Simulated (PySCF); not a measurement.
**I2 (iodine) at 6 levels**

Aim: a comparison of 6 runs (PBE/def2-TZVPP, SVWN5/def2-TZVPP, TPSS/def2-TZVPP, revPBE/def2-TZVPP, wB97X/def2-TZVPP, CCSD(T)/def2-TZVPP) of I2 (iodine). Input form: a Python script.

The results are computed with PySCF 2.14.0.

3 further runs of the same task are left out: 3 set aside as unsound or not needed. Runs told in other sessions of the task aren't counted.

**What is known from experiment.**

Time-resolved x-ray scattering from vapour at about 373 K and 50 Torr, pumped at 520 nm, gives an I–I separation of $2.3 \pm 0.4$ Å at the start of dissociation, against a known value quoted as 2.666 Å [1]. For the excited B state the same experiment gives an equilibrium separation of $3.7 \pm 0.1$ Å, in line with the range of about 3.6–3.8 Å expected for the vibrational levels involved [1]. This is not the potential minimum, which lies near 3.0 Å. The B-state beat appears at an angular frequency of $11.6 \pm 1.1$ rad/ps [1], or roughly 60 cm$^{-1}$, about half the harmonic wavenumber of that state.

Emission bands from a discharge have a mean spacing of 210 cm$^{-1}$, matching an earlier ground-state vibrational interval [2]. This is an anharmonic spacing, not the harmonic wavenumber; anharmonicity puts even the fundamental about 1 cm$^{-1}$ below the harmonic value.

Two B–X lines, measured against a frequency comb and corrected for pressure and power shifts, have $a_1$ hyperfine components at $576\,280\,542\,700.5$ kHz for P(34) 39-0 and $576\,292\,529\,065.3$ kHz for R(36) 39-0, each known to about 5 kHz [4]. Because they end on $v'=39$, they lie roughly 0.4 eV above the energy between the two potential minima.

Hyperfine fits give the iodine quadrupole coupling as a difference, $\Delta eQq$, B state minus X state:

- R(37) 16-1: $1935.034 \pm 0.002$ MHz [3]
- P(33) 16-1: $1935.059 \pm 0.003$ MHz [3]
- R(101) 17-1: $1933.277 \pm 0.002$ MHz [3]
- P(131) 18-1: $1931.596 \pm 0.003$ MHz [3]
- P(34) 39-0: $1898.753 \pm 0.003$ MHz [4]
- R(36) 39-0: $1898.719 \pm 0.004$ MHz [4]

These belong to different rovibrational levels, so their spread is not experimental scatter. The corresponding difference in the scalar spin–spin constant is $-9.1 \pm 0.2$ kHz for P(34) 39-0 [4].

Sources

[1] "Characterizing dissociative motion in time-resolved x-ray scattering from gas-phase diatomic molecules" (2019, arXiv:1902.01972)
[2] "Description and Analysis of the First Spectrum of Iodine" (1959, doi:10.6028/Jres.063A.001)
[3] "Absolute frequency measurements and hyperfine structures of the molecular iodine transitions at 578 nm" (2016, arXiv:1603.07416)
[4] "Measurement of transition frequencies and hyperfine constants of molecular iodine at 520.2 nm" (2024, arXiv:2409.16522)

This is context; the session makes no direct comparison.

### 1 The molecule

The species is I2 (2 atoms), meant as a singlet with charge 0. SMILES: `II`. The I1–I2 distance was set to 3.465 Å, away from the relaxed value.

Bond lengths: I1–I2 3.465 Å.

### 2 The energy at PBE/def2-TZVPP (core potential) (run 1)

run.py

```python
from pyscf import gto, dft

mol = gto.M(
    atom='''
I      0.000000     0.000000    -1.510817
I      0.000000     0.000000     5.036139
''',
    verbose=3,
    spin=0,
    basis='def2-tzvpp',
    ecp={'I': 'def2-svp'},
    charge=0,
    unit='bohr',
    max_memory=1860,
)

mf = dft.RKS(mol, xc='pbe')
mf.grids.level = 5
mf.conv_tol = 1e-10
mf.kernel()
if not mf.converged:
    mf = mf.newton().run(mf.mo_coeff, mf.mo_occ)

e_final = mf.e_tot
print('Final energy', e_final)
```

Command:

```bash
$ OMP_NUM_THREADS=1 python run.py
```

The log of the run:

```text
converged SCF energy = -595.366359550937
Final energy -595.3663595509373
```

Wall time 8.7 s (1 thread of Arm Neoverse V2, shared host); peak memory 0.48 GiB.

### 3 A single-point energy at SVWN5/def2-TZVPP (core potential) (run 2)

job.py

```python
from pyscf import gto, dft

mol = gto.M(
    atom='I 0.000000 0.000000 -0.799490; I 0.000000 0.000000 2.665010',
    basis='def2-tzvpp',
    ecp={'I': 'def2-svp'},
    max_memory=1860,
    verbose=3,
)

calc0 = dft.RKS(mol)
calc0.xc = 'svwn'
calc0.conv_tol = 1e-10
calc0.grids.level = 5
calc0.kernel()
if not calc0.converged:
    calc0 = calc0.newton().run(calc0.mo_coeff, calc0.mo_occ)

etot = calc0.e_tot
print('E(%s) = %.9f' % ('SVWN5', etot))
```

Command:

```bash
$ OMP_NUM_THREADS=1 python job.py
```

The log of the run:

```text
converged SCF energy = -594.56572784064
E(SVWN5) = -594.565727841
```

Wall time 5.7 s (1 thread of Arm Neoverse V2, shared host); peak memory 0.33 GiB.

### 4 A single-point energy at TPSS/def2-TZVPP (core potential) (run 3)

start.xyz

```xyz
2

I      0.000000     0.000000    -0.799490
I      0.000000     0.000000     2.665010
```

calc.py

```python
from pyscf import gto, dft

molecule = gto.M(
    atom='start.xyz',
    basis='def2-tzvpp',
    max_memory=1860,
    verbose=3,
    ecp={'I': 'def2-svp'},
)

myscf = dft.RKS(molecule, xc='tpss')
myscf.grids.level = 5
myscf.conv_tol = 1e-10
myscf.kernel()
if not myscf.converged:
    myscf = myscf.newton().run(myscf.mo_coeff, myscf.mo_occ)

etot = myscf.e_tot
print('Final energy', etot)
```

Command:

```bash
$ OMP_NUM_THREADS=1 python calc.py
```

The log of the run:

```text
converged SCF energy = -595.167347450068
Final energy -595.1673474500683
```

Wall time 17 s (1 thread of Arm Neoverse V2, shared host); peak memory 0.55 GiB.

Runs 4 to 5 aren't shown in full; the table further down has their settings and results.

### 5 A single-point energy at CCSD(T)/def2-TZVPP (core potential) (run 6)

mol.xyz

```xyz
2

I      0.000000     0.000000    -0.799490
I      0.000000     0.000000     2.665010
```

input.py

```python
from pyscf import gto, cc

mol = gto.Mole()
mol.atom = 'mol.xyz'
mol.verbose = 3
mol.charge = 0
mol.basis = 'def2-tzvpp'
mol.max_memory = 1860
mol.ecp = {'I': 'def2-svp'}
mol.build()

myscf = mol.RHF()
myscf.conv_tol = 1e-10
myscf.kernel()
if not myscf.converged:
    myscf = myscf.newton().run(myscf.mo_coeff, myscf.mo_occ)

mycc = cc.CCSD(myscf, frozen=8)
mycc.kernel()
e_t = mycc.ccsd_t()
e_tot = mycc.e_tot + e_t
print('E = %.10f Eh' % e_tot)
```

Command:

```bash
$ OMP_NUM_THREADS=1 python input.py
```

The log of the run:

```text
converged SCF energy = -593.276638782367
E(CCSD) = -594.2191547393024  E_corr = -0.9425159569357052
CCSD(T) correction = -0.0280154941720934
E = -594.2471702335 Eh
```

Run time: 2 min. Hardware: 1 thread of Arm Neoverse V2, shared host; peak memory 0.75 GiB.

### 6 The series

```
run                                level  integration grid  frozen core orbitals  energy (Eh)  dipole moment (D) of the reference  HOMO energy (eV)  LUMO energy (eV)  wall time
  1      PBE/def2-TZVPP (core potential)                 5                     –  -595.366360                                0.00             -6.78             -6.55      8.7 s
  2    SVWN5/def2-TZVPP (core potential)                 5                     –  -594.565728                                0.00             -6.94             -6.77      5.7 s
  3     TPSS/def2-TZVPP (core potential)                 5                     –  -595.167347                                0.00             -6.89             -6.56       17 s
  4   revPBE/def2-TZVPP (core potential)                 5                     –  -595.475458                                0.00             -6.74             -6.48      8.7 s
  5    wB97X/def2-TZVPP (core potential)                 5                     –  -595.465793                                0.00            -10.19             -4.17       19 s
  6  CCSD(T)/def2-TZVPP (core potential)                 –                     8  -594.247170                                0.00            -10.57             -3.22      2 min
```

### 7 Summary of results

| quantity | value |
| --- | --- |
| run 6: total energy | -594.24717 Eh |
| run 6: dipole moment (Hartree–Fock density) | 0.00 D |
| run 6: HOMO energy (Hartree–Fock orbitals) | -10.57 eV |
| run 6: LUMO energy (Hartree–Fock orbitals) | -3.22 eV |
| run 6: HOMO–LUMO gap (Hartree–Fock orbitals) | 7.35 eV |
| run 6: correlation energy (8 core orbitals frozen) | -970.5 mEh |
| run 6: (T) correction | -28.02 mEh |
| run 6: T1 diagnostic | 0.010 |

In words: Over runs 1, 2, 3, 4, 5 the HOMO–LUMO gap runs from 0.17 eV (SVWN5/def2-TZVPP) to 6.02 eV (wB97X/def2-TZVPP). Totals of different functionals can't be ranked against each other. All runs together took 3 min, the longest 2 min.
